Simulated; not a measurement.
# GeSb4Te4: F on a Te site, part 2 of 4

What does F on a Te site do to the electrons of GeSb4Te4 (P-3m1 host)? The defect is relaxed in a supercell and its densities are compared with the perfect crystal's.

DFT PBE, scalar-relativistic, plane waves, PAW. The steps go on from the part before.

## 3. Relaxing the defect cell


Edit input.yaml of step 2 so:

```diff
@@ -6,6 +6,6 @@
   atoms:
-    - { symbol: Ge, position: [0.0, 0.0, 0.0] }
-    - { symbol: Ge, position: [0.0, 0.5, 0.0] }
+    - { symbol: Ge, position: [-0.0005925305, 0.0026873656, -0.0029727135], spin: 0.5 }
+    - { symbol: Ge, position: [0.0080535594, 0.5071646233, -0.0021596975], spin: 0.5 }
     - { symbol: Ge, position: [0.5, 0.0, 0.0] }
-    - { symbol: Ge, position: [0.5, 0.5, 0.0] }
+    - { symbol: Ge, position: [0.4971153206, 0.5010531754, 0.0025411076], spin: 0.5 }
     - { symbol: Sb, position: [0.166667, 0.333333, 0.54452] }
@@ -26,3 +26,3 @@
     - { symbol: Sb, position: [0.666667, 0.833333, 0.21421] }
-    - { symbol: Te, position: [0.166667, 0.333333, 0.9018] }
+    - { symbol: F, position: [0.1666936753, 0.3383519992, 0.9000483886], spin: 0.5 }
     - { symbol: Te, position: [0.166667, 0.833333, 0.9018] }
@@ -42,2 +42,4 @@
     - { symbol: Te, position: [0.5, 0.5, 0.312779] }
+magnetization:
+  spin_polarized: true
 basis:
@@ -55,5 +57,10 @@
   stress: false
-  eigenvalues: true
+  eigenvalues: false
   bader: false
-  write_density: true
+  write_density: false
   volumetric_format: npy
+  populations: true
+relax:
+  adjacent_minimum: "off"
+  max_steps: 30
+  f_tol: 0.05
```

Command:

```console
$ dft run input.yaml --threads 8 --pin off --max-ram 16384MiB --backend cpu --events-out ev --progress --plain --runs-dir out
```

The program printed:

```text
settings of this run that can trade accuracy for cost: output.eigenvalues: false. Do not mix this run's numbers with those of runs without the same settings; the input reference describes each key
Warning: RAYON_NUM_THREADS=8 ignored (pool sized by the plan → 8); use --threads N
Engine: dft, aarch64-unknown-linux-gnu
Pseudopotentials: kind: paw
Pseudopotential: Ge, paw, valence charge 14, recommended cutoff 420 eV (normal), Ge.paw
Pseudopotential: Sb, paw, valence charge 15, recommended cutoff 420 eV (normal), Sb.paw
Pseudopotential: F, paw, valence charge 7, recommended cutoff 420 eV (normal), F.paw
Pseudopotential: Te, paw, valence charge 16, recommended cutoff 420 eV (normal), Te.paw
Functional definition: PBE
  parameter kappa = 0.804
  parameter beta = 0.06672455060314922
  exchange = pbe_x(kappa = kappa, mu = beta*pi^2/3)
  correlation = pbe_c(beta = beta)
Crystal: 36 atoms, lattice volume = 1130.189 Å³
Basis set: ecut = 420 eV, 22121 PW (Γ), exchange–correlation on 120×120×240 points (8 copies of the dense FFT grid, shifted against one another)
Bands: 327, of which v1, the nominal top of the filled ones, is band 272 counted from 1 (271 counted from 0)
Symmetry: 1 space group operations
Space group: P1 (ITA 1), of the structure as read, at distance tolerance 1.0e-4 Å
Magnetic group: BNS 1.1 (UNI 1), of the structure as read, at distance tolerance 1.0e-4 Å
k-points: 5 of 9 (time reversal used)
Non-local potential: Ge, projectors of the file, l = 0: 2, l = 1: 2, l = 2: 3, l = 3: 1
Non-local potential: Sb, projectors of the file, l = 0: 2, l = 1: 2, l = 2: 2, l = 3: 2
Non-local potential: F, projectors of the file, l = 0: 2, l = 1: 2, l = 2: 1
Non-local potential: Te, projectors of the file, l = 0: 2, l = 1: 2, l = 2: 2, l = 3: 2
PAW form: soft (Blöchl's): semilocal exchange-correlation on the pseudo side does not see the compensation charge
PAW one-centre angular grid: Ge, 590 points (default); XC on 64 Gauss nodes
PAW one-centre angular grid: Sb, 590 points (default); XC on 64 Gauss nodes
PAW one-centre angular grid: F, 110 points (default); XC on 64 Gauss nodes
PAW one-centre angular grid: Te, 590 points (default); XC on 64 Gauss nodes
Starting moments: Σ|m| = 2 μB on 4 of 36 sites
Initial wavefunctions: pseudopotential atomic-orbital guess
Functional: x = pbe(κ = 0.804, μ = 0.2195149727645171), c = pbe(β = 0.06672455060314922)
SCF iter   1: F=—  HF=-226477.361435 eV  |F-HF|=—  |Δ(HF+E_count)|=         —  Δρ=7.41e-2 (↑7.41e-2 ↓6.33e-2)  dr2=5.18e2  dr2_m=1.78e0  M=0.172 μB ∫|m|=0.274 μB  β_m=0.30  ethr=3.10e-3  ⟨swp⟩=6.2  Hψ=12393  notcnv=0  defer=76
preconditioner: auto → Kerker (q_TF=auto, 2.415 Å⁻¹)  [metal: Δε(μ)=0.005 eV  Ē_g=8.196 eV  σ=0.050 eV  W_gap=0.06  n_scr=270 (ndim 8)  ℏωp=15.3 eV  f_vac=0.007  D(μ)=23.57/eV (n_scr^D=136)]
spin=Collinear: Kerker preconditioning applied to the charge; magnetization (m = ρ↑ − ρ↓) channel mixes plain (no charge-response kernel on spin).
SCF iter   2: F=—  HF=-226445.568036 eV  |F-HF|=—  |Δ(HF+E_count)|=    3.18e1  Δρ=2.64e-2 (↑2.12e-2 ↓2.64e-2)  dr2=4.18e1  dr2_m=8.48e-1  M=0.103 μB ∫|m|=0.225 μB  β_m=0.30  ethr=3.10e-3  ⟨swp⟩=3.2  Hψ=5944  notcnv=0  defer=427
preconditioner: auto → Resta (q_TF=auto, 2.415 Å⁻¹)  ε∞=4.6  [insulator: Δε(μ)=0.086 eV  Ē_g=8.066 eV  σ=0.050 eV  W_gap=0.67  n_scr=270 (ndim 8)  ℏωp=15.3 eV  f_vac=0.004  D(μ)=13.60/eV (n_scr^D=56)  ε∞_Penn≈4.6]
spin=Collinear: Resta preconditioning applied to the charge; magnetization (m = ρ↑ − ρ↓) channel mixes plain (no charge-response kernel on spin).
SCF iter   3: F=—  HF=-226441.286353 eV  |F-HF|=—  |Δ(HF+E_count)|=    4.28e0  Δρ=1.23e-2 (↑9.28e-3 ↓1.23e-2)  dr2=6.54e0  dr2_m=4.12e-1  M=0.204 μB ∫|m|=0.276 μB  β_m=0.30  ethr=3.10e-3  ⟨swp⟩=3.4  Hψ=4948  notcnv=0  defer=458
SCF iter   4: F=—  HF=-226440.761886 eV  |F-HF|=—  |Δ(HF+E_count)|=   5.24e-1  Δρ=7.16e-3 (↑5.74e-3 ↓7.16e-3)  dr2=1.20e0  dr2_m=2.06e-1  M=0.174 μB ∫|m|=0.236 μB  β_m=0.30  ethr=1.20e-3  ⟨swp⟩=2.2  Hψ=4534  notcnv=0  defer=458
SCF iter   5: F=—  HF=-226440.708638 eV  |F-HF|=—  |Δ(HF+E_count)|=   5.32e-2  Δρ=5.12e-3 (↑5.12e-3 ↓3.76e-3)  dr2=5.78e-1  dr2_m=1.03e-1  M=0.127 μB ∫|m|=0.188 μB  β_m=0.30  ethr=2.21e-4  ⟨swp⟩=3.4  Hψ=4247  notcnv=0  defer=458
Mixer restart at iter 5: flushing history
spin-set hold released at iteration 5 (site moments contracting): the magnetisation degrees of freedom join the quasi-Newton model from the next iteration; the mixer history was flushed
SCF iter   6: F=—  HF=-226440.662979 eV  |F-HF|=—  |Δ(HF+E_count)|=   4.57e-2  Δρ=2.87e-3 (↑2.51e-3 ↓2.87e-3)  dr2=1.28e-1  dr2_m=5.48e-2  M=0.102 μB ∫|m|=0.153 μB  β_m=0.38  ethr=1.06e-4  ⟨swp⟩=4.0  Hψ=4491  notcnv=0  defer=448
SCF iter   7: F=—  HF=-226440.669624 eV  |F-HF|=—  |Δ(HF+E_count)|=   6.64e-3  Δρ=1.79e-3 (↑1.79e-3 ↓1.75e-3)  dr2=7.43e-2  dr2_m=2.28e-2  M=0.083 μB ∫|m|=0.124 μB  β_m=0.64  ethr=2.35e-5  ⟨swp⟩=2.0  Hψ=4241  notcnv=0  defer=448
SCF iter   8: F=—  HF=-226440.694518 eV  |F-HF|=—  |Δ(HF+E_count)|=   2.49e-2  Δρ=1.26e-3 (↑1.26e-3 ↓9.61e-4)  dr2=2.16e-1  dr2_m=3.86e-4  M=0.035 μB ∫|m|=0.055 μB  β_m=0.49  ethr=1.37e-5  ⟨swp⟩=2.2  Hψ=3892  notcnv=0  defer=448
SCF iter   9: F=—  HF=-226440.679102 eV  |F-HF|=—  |Δ(HF+E_count)|=   1.54e-2  Δρ=2.32e-4 (↑2.32e-4 ↓2.18e-4)  dr2=2.87e-3  dr2_m=2.32e-4  M=0.027 μB ∫|m|=0.042 μB  β_m=0.74  ethr=1.37e-5  ⟨swp⟩=2.0  Hψ=3877  notcnv=0  defer=448
SCF iter  10: F=—  HF=-226440.680793 eV  |F-HF|=—  |Δ(HF+E_count)|=   1.69e-3  Δρ=1.13e-4 (↑9.56e-5 ↓1.13e-4)  dr2=4.62e-3  dr2_m=1.82e-5  M=0.014 μB ∫|m|=0.021 μB  β_m=0.74  ethr=5.28e-7  ⟨swp⟩=2.0  Hψ=4292  notcnv=0  defer=448
SCF iter  11: F=—  HF=-226440.680886 eV  |F-HF|=—  |Δ(HF+E_count)|=   9.31e-5  Δρ=5.20e-5 (↑5.20e-5 ↓5.14e-5)  dr2=1.75e-3  dr2_m=2.58e-6  M=0.009 μB ∫|m|=0.013 μB  β_m=0.65  ethr=5.28e-7  ⟨swp⟩=2.0  Hψ=3558  notcnv=0  defer=448
SCF iter  12: F=—  HF=-226440.680887 eV  |F-HF|=—  |Δ(HF+E_count)|=   1.27e-6  Δρ=2.35e-5 (↑2.35e-5 ↓2.21e-5)  dr2=8.35e-5  dr2_m=2.45e-7  M=0.005 μB ∫|m|=0.008 μB  β_m=0.76  ethr=3.23e-7  ⟨swp⟩=2.0  Hψ=3073  notcnv=0  defer=448
SCF iter  13: F=-226440.680912 eV  HF=-226440.680912 eV  |F-HF|=2.33e-7  |Δ(HF+E_count)|=   2.51e-5  Δρ=9.10e-6 (↑9.10e-6 ↓8.04e-6)  dr2=6.70e-6  dr2_m=1.06e-7  M=0.003 μB ∫|m|=0.004 μB  ethr=1.15e-8  ⟨swp⟩=3.2  Hψ=7006  notcnv=0
WARN: the starting moments were not kept: the SCF closed with an absolute magnetisation of 3.8e-3 μB, where they sum to 2 μB in size (4 sites). That is at most 0.1 of that sum. Measured as dr2_m measures the in/out step, that magnetisation stands 9.3e-8 eV from none, at or under the dr2_threshold of 6.3e-5 eV: it is no larger than a step whose dr2_m would equal this threshold. The system may hold no moment; this SCF shows only that its start led to no more than that. To try another start: raise the starting moments (crystal.atoms[].spin, magnetization.per_species, magnetization.initial_magnetization, or on a non-collinear deck that types none of these the spinor_matrix: blocks that start its atoms; where the total moment is fixed, keep their sum and leave initial_magnetization as it is; typed ones take the place of any that the run laid by itself, positive ones on a crystal's lanthanoids without a Hubbard term where scf.initial_density.shell_occupations: [] is typed) or, if the notice of its spin-set hold's release reads "site moments contracting" or "site moments show no strong build", lengthen the hold (scf.mixing.spin_hold: { on: { confirm: 4 } }). Each may lead to a state that holds a moment. A second SCF, from the converged charge density, with the starting moments and any scf.initial_density.shell_occupations laid on it anew, would have followed, and was not run: the deck does not ask for one (magnetization.retry_lost_moments is false, the default). To let it run, set magnetization.retry_lost_moments: true and run the deck again, where that key's refused combinations let it; where memory then withholds it, that run's warning says so.
SCF 1 converged in 13 iterations: F = -226440.680912 eV  dr2 = 6.70e-6
relax step   1: F+E_penalty+E_count = -226440.68091177 eV  Δ(F+E_penalty+E_count) = +0.000e0 eV  max|allowed force component| = 6.826e-1 eV/Å  Δτ_max = 0.0000 Å  (13 SCF iters, dr2 threshold 6.25e-5 eV, accepted)
[... from here on, the SCF cycles and remarks between the steps are left out, and one step in 2 is shown ...]
relax step   2: F+E_penalty+E_count = -226440.90581527 eV  Δ(F+E_penalty+E_count) = -2.249e-1 eV  max|allowed force component| = 2.205e-1 eV/Å  Δτ_max = 0.1947 Å  (8 SCF iters, dr2 threshold 2.91e-5 eV, accepted)
relax step   4: F+E_penalty+E_count = -226440.97903421 eV  Δ(F+E_penalty+E_count) = -2.322e-2 eV  max|allowed force component| = 1.499e-1 eV/Å  Δτ_max = 0.0780 Å  (11 SCF iters, accepted)
relax step   6: F+E_penalty+E_count = -226441.12618514 eV  Δ(F+E_penalty+E_count) = -8.897e-2 eV  max|allowed force component| = 3.268e-1 eV/Å  Δτ_max = 0.1951 Å  (8 SCF iters, dr2 threshold 7.51e-5 eV, accepted)
relax step   8: F+E_penalty+E_count = -226441.39094216 eV  Δ(F+E_penalty+E_count) = -1.441e-1 eV  max|allowed force component| = 2.300e-1 eV/Å  Δτ_max = 0.1963 Å  (8 SCF iters, dr2 threshold 1.00e-4 eV, accepted)
relax step  10: F+E_penalty+E_count = -226441.54698239 eV  Δ(F+E_penalty+E_count) = -6.406e-2 eV  max|allowed force component| = 9.664e-2 eV/Å  Δτ_max = 0.2000 Å  (8 SCF iters, dr2 threshold 1.00e-4 eV, accepted)
relax step  12: F+E_penalty+E_count = -226441.56723924 eV  Δ(F+E_penalty+E_count) = -1.823e-2 eV  max|allowed force component| = 6.982e-2 eV/Å  Δτ_max = 0.1158 Å  (11 SCF iters, accepted)
relax step  14: F+E_penalty+E_count = -226441.57612164 eV  Δ(F+E_penalty+E_count) = -4.753e-3 eV  max|allowed force component| = 3.895e-2 eV/Å  Δτ_max = 0.0582 Å  (9 SCF iters, accepted)
SCF converged after 9 iterations
Magnetization: 0.0001 μB (271.5001 up, 271.4999 down)
Absolute magnetization: 0.0002 μB (∫|ρ↑−ρ↓|, with the PAW one-centre terms)
Spin contamination: 0.0000 ħ² per cell (⟨S²⟩ above its minimum at these occupations)
Per-site moments (μB) at R_I (Å): [(1.669429591076791e-6, 1.166828115658278), (1.7393477292279911e-7, 0.768433341007528), (1.4729903168653448e-7, 1.2390414383158184), (1.6559914500714502e-6, 1.1667988221901113), (1.0772452575757725e-6, 1.2090207535516548), (4.292714262749177e-7, 1.2129644413817302), (4.305900757462655e-7, 1.2129380411130106), (3.748012149361039e-7, 1.2147943891704682), (5.229367644225041e-6, 1.2090207535516548), (5.0295516618525225e-6, 1.2097618092849338), (5.0149809045274724e-6, 1.209790261149675), (3.216031905144277e-6, 1.2129380411130106), (1.829338046252175e-5, 1.249637516731473), (3.9014373354364794e-8, 1.2248043645613704), (3.348990120436068e-8, 1.2247968081546108), (-6.376361062942937e-7, 1.2485485489043857), (1.026626591660061e-6, 1.2448187105693533), (2.378839042695575e-6, 1.2251392448823997), (2.3956320513352653e-6, 1.2253714580958106), (1.8672122317961327e-6, 1.2514217220061403), (2.8194385328180733e-7, 0.768433341007528), (5.405498332997738e-8, 1.2100965889040427), (5.35456861511274e-8, 1.2099117983155854), (1.4790877626130563e-7, 1.238822945806999), (9.537847666731365e-7, 1.251177137257186), (1.1109995704818937e-6, 1.2399826438534114), (1.1029180640809329e-6, 1.2390414383158184), (1.5803059658083389e-6, 1.1667988221901113), (2.467051772252985e-6, 1.2247968081546108), (2.3608376875627203e-6, 1.2485485489043857), (1.7516611110512915e-5, 1.2272867177310802), (2.4434119481328206e-6, 1.2248043645613704), (-2.821249483029047e-8, 1.2450366378272242), (-1.6650436800221343e-7, 1.246472046935433), (6.796573231749422e-7, 1.2251392448823997), (-2.156519816869989e-8, 1.2448187105693533)]
Free energy (F): -226441.576122 eV
Harris-Foulkes:  -226441.576122 eV  (|F-HF|=5.36e-9)
Internal energy: -226441.556739 eV  (E = F + TS)
E sigma→0 (E₀):  -226441.566430 eV
Entropy (-TS):   -0.019382 eV (-0.538 meV/atom)
Fermi energy:    9.029446 eV
--- Per-component energies (eV) ---
  E_band       = -7540.037409
  E_kinetic    = 6636.874799
  E_local      = -56720.769893  (includes V_loc(G=0)·N_el)
  E_nonlocal   = 2857.491010
  E_hartree    = 28996.974207
  E_xc         = -4450.439695
  E_vxc        = -3445.716402  (∫ρ·V_xc dr)
  E_paw        = -151383.922919  (= ΣΔE_a)
  E_vpaw       = -14861.874793  (= ΣTr[D̂ρ^β])
  E_aug_tail   = 0.000300  (compensation charges beyond the density's cutoff)
  E_ewald      = -52377.764546
  E_smearing   = -0.019382  (= −TS)
  E_closure    = 0.000000  (closes the sum)
  Σ components = -226441.576122   (vs F -226441.576122, Δ=0.00e0)
--- Forces (eV/Å), atoms counted from 1 ---
  atom   1  Ge     0.00993894     0.01496914     0.00044157
  atom   2  Ge    -0.00418979     0.00097633    -0.00153519
  atom   3  Ge     0.02210118    -0.01526408     0.02405908
  atom   4  Ge    -0.00949982    -0.01412362     0.00187069
  atom   5  Sb    -0.00245590     0.00097444     0.00840995
  atom   6  Sb     0.00180548    -0.00242133    -0.00728720
  atom   7  Sb     0.00254876    -0.00002516    -0.00633000
  atom   8  Sb     0.00369731    -0.00217653     0.00395462
  atom   9  Sb     0.00407297    -0.00236634     0.00137709
  atom  10  Sb    -0.00420213     0.00447938    -0.00449518
  atom  11  Sb    -0.00512416     0.00124033    -0.00541722
  atom  12  Sb    -0.00396875     0.00255476     0.00390930
  atom  13  Sb     0.00516117    -0.00226071    -0.03208576
  atom  14  Sb     0.02455966     0.00799663    -0.01402461
  atom  15  Sb     0.00526545    -0.02615183    -0.01298980
  atom  16  Sb    -0.01447069     0.00866846    -0.00120795
  atom  17  Sb     0.00369639    -0.00168976     0.01863029
  atom  18  Sb    -0.00954694    -0.01290045    -0.01838454
  atom  19  Sb     0.00647419     0.01425663    -0.01625713
  atom  20  Sb     0.02318284    -0.01245436    -0.01926889
  atom  21  F     -0.00282368     0.00226765     0.00145467
  atom  22  Te    -0.01530472     0.00319514    -0.02306938
  atom  23  Te    -0.01037143     0.01205004    -0.02348126
  atom  24  Te    -0.00377452     0.00145298    -0.02721240
  atom  25  Te     0.00429489    -0.00394032    -0.00625914
  atom  26  Te    -0.00236320     0.01851743    -0.00332509
  atom  27  Te    -0.01718360    -0.00718092    -0.00332094
  atom  28  Te    -0.01389790     0.00935810     0.02542703
  atom  29  Te     0.00666151     0.00240974     0.03847873
  atom  30  Te    -0.00514037     0.00400412     0.01673092
  atom  31  Te    -0.00628443     0.00417126     0.02318508
  atom  32  Te     0.00059129    -0.00669526     0.03894101
  atom  33  Te    -0.00715429    -0.00519397    -0.00137856
  atom  34  Te     0.00348259    -0.00210728     0.01332419
  atom  35  Te     0.00883874    -0.00441203     0.00853869
  atom  36  Te     0.00128302     0.00786810    -0.00157936
  max |Σ_I F_I| component: 1.77e-4 eV/Å
--- Relaxed structure (14 steps of the walk, 14 accepted, 0 SCFs on fresh bases) ---
  F+E_penalty+E_count = -226441.57612164 eV   max|allowed force component| = 3.895e-2 eV/Å
  atoms:
    - { symbol: Ge, position: [-0.005138783349336662, -0.021577815715235454, -0.00029405641945516505] }
    - { symbol: Ge, position: [0.015776852788264573, 0.4850423912131635, -0.009387707805196262] }
    - { symbol: Ge, position: [0.5020642572380429, -0.0010909485984180191, -0.002271874923403125] }
    - { symbol: Ge, position: [0.5220167628816381, 0.5054880108691356, -0.00030967135068197713] }
    - { symbol: Sb, position: [0.1665752403985803, 0.3340110062357612, 0.5444169650577332] }
    - { symbol: Sb, position: [0.16672506508411933, 0.8356273403706647, 0.545704524258098] }
    - { symbol: Sb, position: [0.6648929387445175, 0.33379820275169986, 0.5456934668158617] }
    - { symbol: Sb, position: [0.6640449954289878, 0.8364626031524833, 0.5481765955621913] }
    - { symbol: Sb, position: [0.33255338296712855, 0.1679521039438255, 0.4556395453673035] }
    - { symbol: Sb, position: [0.33354813968572894, 0.6680242880549867, 0.45683605871908894] }
    - { symbol: Sb, position: [0.8325182400605481, 0.16698694747311615, 0.4568595730819915] }
    - { symbol: Sb, position: [0.8312466291374654, 0.6692821537343282, 0.45830983808130515] }
    - { symbol: Sb, position: [0.31343512508316523, 0.18716507400785742, 0.798527861971185] }
    - { symbol: Sb, position: [0.33769626753132487, 0.6575690558353848, 0.7832237768299881] }
    - { symbol: Sb, position: [0.8429367598004389, 0.16285877960609835, 0.7832172320861748] }
    - { symbol: Sb, position: [0.837653933397702, 0.6630458885331102, 0.7870974206408204] }
    - { symbol: Sb, position: [0.1683234485087957, 0.33235378402874366, 0.2095204869817133] }
    - { symbol: Sb, position: [0.17815473708949595, 0.8361956099908111, 0.21258590917006015] }
    - { symbol: Sb, position: [0.6642714241423479, 0.32234970645692457, 0.21251651897533252] }
    - { symbol: Sb, position: [0.6707363151449373, 0.8298083124634477, 0.20699651057971633] }
    - { symbol: F, position: [0.1179208698233458, 0.3826840535564595, 0.9298570118920196] }
    - { symbol: Te, position: [0.168946133394235, 0.8365576495891835, 0.9006339234259706] }
    - { symbol: Te, position: [0.6640467890951934, 0.33162113697259404, 0.9006232481634628] }
    - { symbol: Te, position: [0.6680188485904619, 0.8326446016200162, 0.9003842733495898] }
    - { symbol: Te, position: [0.33338985533544074, 0.1672909646044811, 0.09474709362741168] }
    - { symbol: Te, position: [0.3346832818765074, 0.6683509016430292, 0.09540535220262276] }
    - { symbol: Te, position: [0.8322562187239073, 0.16593258077913584, 0.09540493832569717] }
    - { symbol: Te, position: [0.8304788125007501, 0.6699201975115325, 0.09308369606802523] }
    - { symbol: Te, position: [0.004854689111834517, -0.0029937610858219894, 0.6875376470840359] }
    - { symbol: Te, position: [0.0020760535645975853, 0.4984567176437517, 0.6863605840582482] }
    - { symbol: Te, position: [0.5015661537081593, -0.0010891701678849633, 0.696239358049303] }
    - { symbol: Te, position: [0.5035973507140542, 0.4957054593303416, 0.687538868164402] }
    - { symbol: Te, position: [0.0007273107425993111, 0.0007897245113124867, 0.3078128325586398] }
    - { symbol: Te, position: [-1.0619268901446155e-5, 0.5005300433430308, 0.30847104313513724] }
    - { symbol: Te, position: [0.5022169971793221, -0.001691678951916133, 0.31068545552485166] }
    - { symbol: Te, position: [0.49980254794460244, 0.49986224819287006, 0.30781278589075595] }
--- Löwdin populations: 36 sites ---
  site symbol       q [e]    m [muB]
     0     Ge     14.0199     0.0000
     1     Ge     13.7014     0.0000
     2     Ge     14.0677     0.0000
     3     Ge     14.0199     0.0000
     4     Sb     14.9697     0.0000
     5     Sb     14.9771    -0.0000
     6     Sb     14.9771    -0.0000
     7     Sb     14.9665    -0.0000
     8     Sb     14.9765     0.0000
     9     Sb     14.9827     0.0000
    10     Sb     14.9827     0.0000
    11     Sb     14.9950     0.0000
    12     Sb     14.8711     0.0000
    13     Sb     14.7487     0.0000
    14     Sb     14.7487     0.0000
    15     Sb     14.7345    -0.0000
    16     Sb     14.7312     0.0000
    17     Sb     14.7437     0.0000
    18     Sb     14.7436     0.0000
    19     Sb     14.7291     0.0000
    20      F      7.4970     0.0000
    21     Te     16.0233     0.0000
    22     Te     16.0230     0.0000
    23     Te     16.0262     0.0000
    24     Te     16.0379     0.0000
    25     Te     16.0466     0.0000
    26     Te     16.0463     0.0000
    27     Te     15.9846     0.0000
    28     Te     16.0219     0.0000
    29     Te     16.0295     0.0000
    30     Te     16.0333     0.0000
    31     Te     16.0220     0.0000
    32     Te     16.0689    -0.0000
    33     Te     16.0592    -0.0000
    34     Te     16.0257     0.0000
    35     Te     16.0688    -0.0000
  spilling = 0.002392 (of n_electrons = 543.000000)
settings of this run that can trade accuracy for cost: output.eigenvalues: false. Do not mix this run's numbers with those of runs without the same settings; the input reference describes each key
```

Wall time 33 min (8 threads of Arm Neoverse N1, shared host); peak memory 12 GiB.

```
step  energy from step 1 (eV)  largest force component (eV/Å)
   1                    0.000                           0.683
   2                   -0.225                           0.220
   3                   -0.275                           0.106
   4                   -0.298                           0.150
   5                   -0.356                           0.274
   6                   -0.445                           0.327
   7                   -0.566                           0.383
   8                   -0.710                           0.230
   9                   -0.802                           0.605
  10                   -0.866                           0.097
  11                   -0.868                           0.172
  12                   -0.886                           0.070
  13                   -0.890                           0.054
  14                   -0.895                           0.039
```

[end of part 2 of 4]
